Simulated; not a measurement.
# Pt: freezing in a mode, part 2 of 2

The task, for Pt: freeze in mode 6 at growing amplitude.

DFT PBEsol, scalar-relativistic, plane waves, PAW.

**7. Point x = 0.050 Å**

The COD entry's cell or inner coordinates are ideal or old and differ from later refinements, so a difference from it is no clean test against experiment.

Input file input.yaml:

```yaml
crystal:
  lattice:
    - [0.0, -1.9579, -1.9579]
    - [0.0, 1.9579, -1.9579]
    - [3.9158, 0.0, 0.0]
  atoms:
    - { symbol: Pt, position: [0.5, 0.5, 0.5127687829] }
    - { symbol: Pt, position: [0.0, 0.0, -0.0127687829] }
basis:
  ecutwfc: 420
kpoints:
  mp_grid: { grid: [18, 18, 12] }
hamiltonian:
  xc: pbesol
scf:
  occupations: { method: gaussian, width: 0.15 }
output:
  forces: true
  stress: true
  eigenvalues: true
```

Run with:

```bash
> dft run input.yaml --threads 2 --pin off --max-ram 5120MiB --backend cpu --events-out ev --progress --plain --runs-dir out
```

Output, cut to the lines that bear on the results:

```text
[...]
SCF converged after 6 iterations
Free energy (F): -24767.590613 eV
[...]
E sigma→0 (E₀):  -24767.568737 eV
Entropy (-TS):   -0.043752 eV (-21.876 meV/atom)
Fermi energy:    23.390374 eV
[...]
--- Forces (eV/Å), atoms counted from 1 ---
  atom   1  Pt    -1.36260855    -0.00000000     0.00000000
  atom   2  Pt     1.36260855     0.00000000     0.00000000
[...]
--- Stress (GPa, compression-positive) ---
        2.129156      -0.000000       0.000000
       -0.000000       2.370910      -0.000000
        0.000000      -0.000000       2.370910
  P = ⅓ Tr σ = 2.2903 GPa (22.903 kbar)
--- Band table (eV; the first three rows and the last of 385) ---
  k-point 0: bands = ["-75.2049", "-75.1565", "-29.6119", "-29.3403", "-29.3403", "-29.1471", "-29.1471", "-29.1459", "13.0111", "16.1784", "16.6165", "19.5081", "19.5081", "19.5470", "21.6798", "21.6989", "23.4102", "23.8683", "23.8683", "25.1642", "32.1973", "34.7298"]
[...]
```

Run time: 5 s. Hardware: 2 threads of Arm Neoverse V2, shared host; peak memory 0.45 GiB.

**8. x = 0.175 Å**

Edit input.yaml of step 7 so:

```diff
@@ -6,4 +6,4 @@
   atoms:
-    - { symbol: Pt, position: [0.5, 0.5, 0.5127687829] }
-    - { symbol: Pt, position: [0.0, 0.0, -0.0127687829] }
+    - { symbol: Pt, position: [0.5, 0.5, 0.5446907401] }
+    - { symbol: Pt, position: [0.0, 0.0, -0.0446907401] }
 basis:
```

Run with:

```bash
> dft run input.yaml --threads 2 --pin off --max-ram 5120MiB --backend cpu --events-out ev --progress --plain --runs-dir out
```

Output, cut to the lines that bear on the results:

```text
[...]
SCF converged after 6 iterations
Free energy (F): -24766.795397 eV
[...]
E sigma→0 (E₀):  -24766.774308 eV
Entropy (-TS):   -0.042178 eV (-21.089 meV/atom)
Fermi energy:    23.529043 eV
[...]
--- Forces (eV/Å), atoms counted from 1 ---
  atom   1  Pt    -5.11516964    -0.00000000    -0.00000000
  atom   2  Pt     5.11516964     0.00000000    -0.00000000
[...]
--- Stress (GPa, compression-positive) ---
       18.583194      -0.000000       0.000000
       -0.000000      22.437346       0.000000
        0.000000       0.000000      22.437346
  P = ⅓ Tr σ = 21.1526 GPa (211.526 kbar)
--- Band table (eV; the first three rows and the last of 385) ---
  k-point 0: bands = ["-75.2443", "-75.1585", "-29.6745", "-29.4651", "-29.4651", "-29.1433", "-29.1433", "-29.1298", "12.9546", "15.9964", "16.1199", "19.3172", "19.3172", "19.7739", "21.1199", "21.4311", "23.5965", "23.7564", "23.7564", "26.1790", "31.5172", "34.8768"]
[...]
```

Run time: 5.2 s. Hardware: 2 threads of Arm Neoverse V2, shared host; peak memory 0.45 GiB.

**9. Point x = 0.125 Å**

Edit input.yaml of step 8 so:

```diff
@@ -6,4 +6,4 @@
   atoms:
-    - { symbol: Pt, position: [0.5, 0.5, 0.5446907401] }
-    - { symbol: Pt, position: [0.0, 0.0, -0.0446907401] }
+    - { symbol: Pt, position: [0.5, 0.5, 0.5319219572] }
+    - { symbol: Pt, position: [0.0, 0.0, -0.0319219572] }
 basis:
```

Run with:

```bash
> dft run input.yaml --threads 2 --pin off --max-ram 5120MiB --backend cpu --events-out ev --progress --plain --runs-dir out
```

Output, cut to the lines that bear on the results:

```text
[...]
SCF converged after 6 iterations
Free energy (F): -24767.226347 eV
[...]
E sigma→0 (E₀):  -24767.204509 eV
Entropy (-TS):   -0.043675 eV (-21.837 meV/atom)
Fermi energy:    23.455951 eV
[...]
--- Forces (eV/Å), atoms counted from 1 ---
  atom   1  Pt    -3.52754032    -0.00000000    -0.00000000
  atom   2  Pt     3.52754032     0.00000000    -0.00000000
[...]
--- Stress (GPa, compression-positive) ---
       10.081226      -0.000000       0.000000
       -0.000000      11.556354       0.000000
        0.000000       0.000000      11.556354
  P = ⅓ Tr σ = 11.0646 GPa (110.646 kbar)
--- Band table (eV; the first three rows and the last of 385) ---
  k-point 0: bands = ["-75.2222", "-75.1570", "-29.6414", "-29.3969", "-29.3969", "-29.1456", "-29.1456", "-29.1365", "12.9845", "16.0883", "16.3836", "19.4124", "19.4124", "19.6511", "21.4214", "21.5648", "23.4946", "23.8229", "23.8229", "25.6525", "31.8591", "34.8002"]
[...]
```

It took 5.1 s on 2 threads of Arm Neoverse V2, shared host; peak memory 0.45 GiB.

**10. At x = 0.075 Å**

Edit input.yaml of step 9 so:

```diff
@@ -6,4 +6,4 @@
   atoms:
-    - { symbol: Pt, position: [0.5, 0.5, 0.5319219572] }
-    - { symbol: Pt, position: [0.0, 0.0, -0.0319219572] }
+    - { symbol: Pt, position: [0.5, 0.5, 0.5191531743] }
+    - { symbol: Pt, position: [0.0, 0.0, -0.0191531743] }
 basis:
```

Run with:

```bash
> dft run input.yaml --threads 2 --pin off --max-ram 5120MiB --backend cpu --events-out ev --progress --plain --runs-dir out
```

Output, cut to the lines that bear on the results:

```text
[...]
SCF converged after 6 iterations
Free energy (F): -24767.505054 eV
[...]
E sigma→0 (E₀):  -24767.483189 eV
Entropy (-TS):   -0.043729 eV (-21.865 meV/atom)
Fermi energy:    23.406202 eV
[...]
--- Forces (eV/Å), atoms counted from 1 ---
  atom   1  Pt    -2.06278222    -0.00000000     0.00000000
  atom   2  Pt     2.06278222     0.00000000     0.00000000
[...]
--- Stress (GPa, compression-positive) ---
        4.070689      -0.000000       0.000000
       -0.000000       4.524480       0.000000
        0.000000       0.000000       4.524480
  P = ⅓ Tr σ = 4.3732 GPa (43.732 kbar)
--- Band table (eV; the first three rows and the last of 385) ---
  k-point 0: bands = ["-75.2088", "-75.1566", "-29.6187", "-29.3536", "-29.3536", "-29.1469", "-29.1469", "-29.1432", "13.0047", "16.1562", "16.5607", "19.4843", "19.4843", "19.5714", "21.6187", "21.6650", "23.4298", "23.8586", "23.8586", "25.2834", "32.1130", "34.7469"]
[...]
```

Wall time 5.1 s (2 threads of Arm Neoverse V2, shared host); peak memory 0.45 GiB.

**11. x = 0.025 Å**

Edit input.yaml of step 10 so:

```diff
@@ -6,4 +6,4 @@
   atoms:
-    - { symbol: Pt, position: [0.5, 0.5, 0.5191531743] }
-    - { symbol: Pt, position: [0.0, 0.0, -0.0191531743] }
+    - { symbol: Pt, position: [0.5, 0.5, 0.5063843914] }
+    - { symbol: Pt, position: [0.0, 0.0, -0.0063843914] }
 basis:
@@ -20 +20,5 @@
   eigenvalues: true
+  write_density: true
+  write_potential: true
+  elf: true
+  volumetric_format: npy
```

Run with:

```bash
> dft run input.yaml --threads 2 --pin off --max-ram 5120MiB --backend cpu --events-out ev --progress --plain --runs-dir out
```

Output, cut to the lines that bear on the results:

```text
Warning: RAYON_NUM_THREADS=2 ignored (pool sized by the plan → 2); use --threads N
[...]
Pseudopotentials: kind: paw
Pseudopotential: Pt, paw, valence charge 18, recommended cutoff 420 eV (normal), Pt.paw
Functional definition: PBEsol
[...]
Crystal: 2 atoms, lattice volume = 30.021 Å³
Basis set: ecut = 420 eV, 585 PW (Γ), exchange–correlation on 40×40×54 points (8 copies of the dense FFT grid, shifted against one another)
Bands: 22, of which v1, the nominal top of the filled ones, is band 18 counted from 1 (17 counted from 0)
Symmetry: 16 space group operations
Space group: P4/nmm (ITA 129), of the structure as read, at distance tolerance 3.1e-5 Å
k-points: 385 of 3888
[...]
SCF iter   1: F=—  HF=-24767.642934 eV  |F-HF|=—  |Δ(HF+E_count)|=         —  Δρ=6.77e-3  dr2=1.08e-2  ethr=1.77e-3  ⟨swp⟩=4.9  Hψ=32034  notcnv=0
[...]
SCF iter   6: F=-24767.641565 eV  HF=-24767.641565 eV  |F-HF|=1.34e-9  |Δ(HF+E_count)|=   2.38e-8  Δρ=6.13e-6  dr2=6.83e-9  ethr=2.78e-10  ⟨swp⟩=7.1  Hψ=47339  notcnv=0
[...]
SCF converged after 6 iterations
Free energy (F): -24767.641565 eV
[...]
E sigma→0 (E₀):  -24767.619667 eV
Entropy (-TS):   -0.043796 eV (-21.898 meV/atom)
Fermi energy:    23.380723 eV
[...]
--- Forces (eV/Å), atoms counted from 1 ---
  atom   1  Pt    -0.67738042    -0.00000000     0.00000000
  atom   2  Pt     0.67738042     0.00000000     0.00000000
[...]
--- Stress (GPa, compression-positive) ---
        0.954558      -0.000000       0.000000
       -0.000000       1.085905       0.000000
        0.000000       0.000000       1.085905
  P = ⅓ Tr σ = 1.0421 GPa (10.421 kbar)
--- Band table (eV; the first three rows and the last of 385) ---
  k-point 0: bands = ["-75.2027", "-75.1566", "-29.6078", "-29.3325", "-29.3325", "-29.1477", "-29.1473", "-29.1473", "13.0149", "16.1920", "16.6499", "19.5226", "19.5226", "19.5325", "21.7162", "21.7201", "23.3985", "23.8736", "23.8736", "25.0916", "32.2490", "34.7195"]
[...]
```

Run time: 7 s. Hardware: 2 threads of Arm Neoverse V2, shared host; peak memory 0.46 GiB.

Density in a lattice plane of the grid's cell (edges 2.77 and 3.92 Å, at 0.000 of the third edge), which holds Pt.

Values in e/Å³, 12 rows by 8 columns:
```
10.04  7.41  2.78  0.63  0.35  0.63  2.78  7.41
 4.92  3.33  1.20  0.43  0.29  0.43  1.20  3.33
 1.01  0.77  0.46  0.31  0.26  0.31  0.46  0.77
 0.33  0.31  0.29  0.29  0.29  0.29  0.29  0.31
 0.17  0.19  0.25  0.31  0.35  0.31  0.25  0.19
 0.14  0.17  0.24  0.33  0.38  0.33  0.24  0.17
 0.16  0.18  0.23  0.30  0.34  0.30  0.23  0.18
 0.28  0.27  0.26  0.27  0.27  0.27  0.26  0.27
 0.80  0.63  0.40  0.28  0.24  0.28  0.40  0.63
 4.11  2.76  1.02  0.39  0.27  0.39  1.02  2.76
 9.39  6.83  2.52  0.60  0.34  0.60  2.52  6.83
11.95  9.36  3.75  0.76  0.38  0.76  3.75  9.36
```
Columns run along the first of these edges and rows up along the second, over one cell in 8 and 12 even steps from the bottom left corner. Atoms in the plane (fractional): Pt at (0.00, 0.99).

ELF in the same plane.

Values, 12 rows by 8 columns:
```
0.68 0.65 0.48 0.28 0.27 0.28 0.48 0.65
0.62 0.53 0.34 0.24 0.25 0.24 0.34 0.53
0.38 0.32 0.25 0.25 0.25 0.25 0.25 0.32
0.23 0.23 0.24 0.25 0.25 0.25 0.24 0.23
0.15 0.17 0.22 0.26 0.27 0.26 0.22 0.17
0.12 0.15 0.21 0.26 0.29 0.26 0.21 0.15
0.15 0.17 0.21 0.26 0.27 0.26 0.21 0.17
0.22 0.22 0.23 0.25 0.25 0.25 0.23 0.22
0.35 0.30 0.25 0.25 0.24 0.25 0.25 0.30
0.60 0.51 0.32 0.24 0.25 0.24 0.32 0.51
0.68 0.64 0.46 0.27 0.27 0.27 0.46 0.64
0.66 0.67 0.54 0.31 0.29 0.31 0.54 0.67
```
Columns run along the first of these edges and rows up along the second, over one cell in 8 and 12 even steps from the bottom left corner. Atoms in the plane (fractional): Pt at (0.00, 0.99).

Both are smooth fields of the valence electrons: close to the nuclei they are not physical.

**12. The scan collected**

Collected from the runs (energy zero: the undisturbed cell):

| x (Å) | ΔE (meV/cell) | force along the mode (eV/Å) | pressure (GPa) |
| --- | --- | --- | --- |
| -0.200 | 1139.8 | 11.915 | 27.5 |
| -0.100 | 274.5 | 5.566 | 7.3 |
| 0.000 | 0.0 | 0.000 | 0.6 |
| 0.025 | 16.9 | -1.355 | 1.0 |
| 0.050 | 67.9 | -2.725 | 2.3 |
| 0.075 | 153.4 | -4.126 | 4.4 |
| 0.125 | 432.1 | -7.055 | 11.1 |
| 0.150 | 627.8 | -8.607 | 15.7 |
| 0.175 | 863.1 | -10.230 | 21.2 |

Not run, since symmetry makes them alike: 0.200 repeats -0.200, -0.150 repeats 0.150, 0.100 repeats -0.100, -0.050 repeats 0.050. Energy, pressure and gap are the same there.

**13. Results**

The summary covers parts 1 to 2.

| quantity | value |
| --- | --- |
| harmonic wavenumber of the mode | 194 cm⁻¹ |
| the same from the force at an amplitude of 0.025 Å | 194 cm⁻¹ |

The force at the smallest amplitude gives 194 cm⁻¹ against 194 cm⁻¹ from the phonon run, so the curve is close to a parabola there. No sampled point lies below the undisturbed cell. The runs treat Pt without spin-orbit coupling.
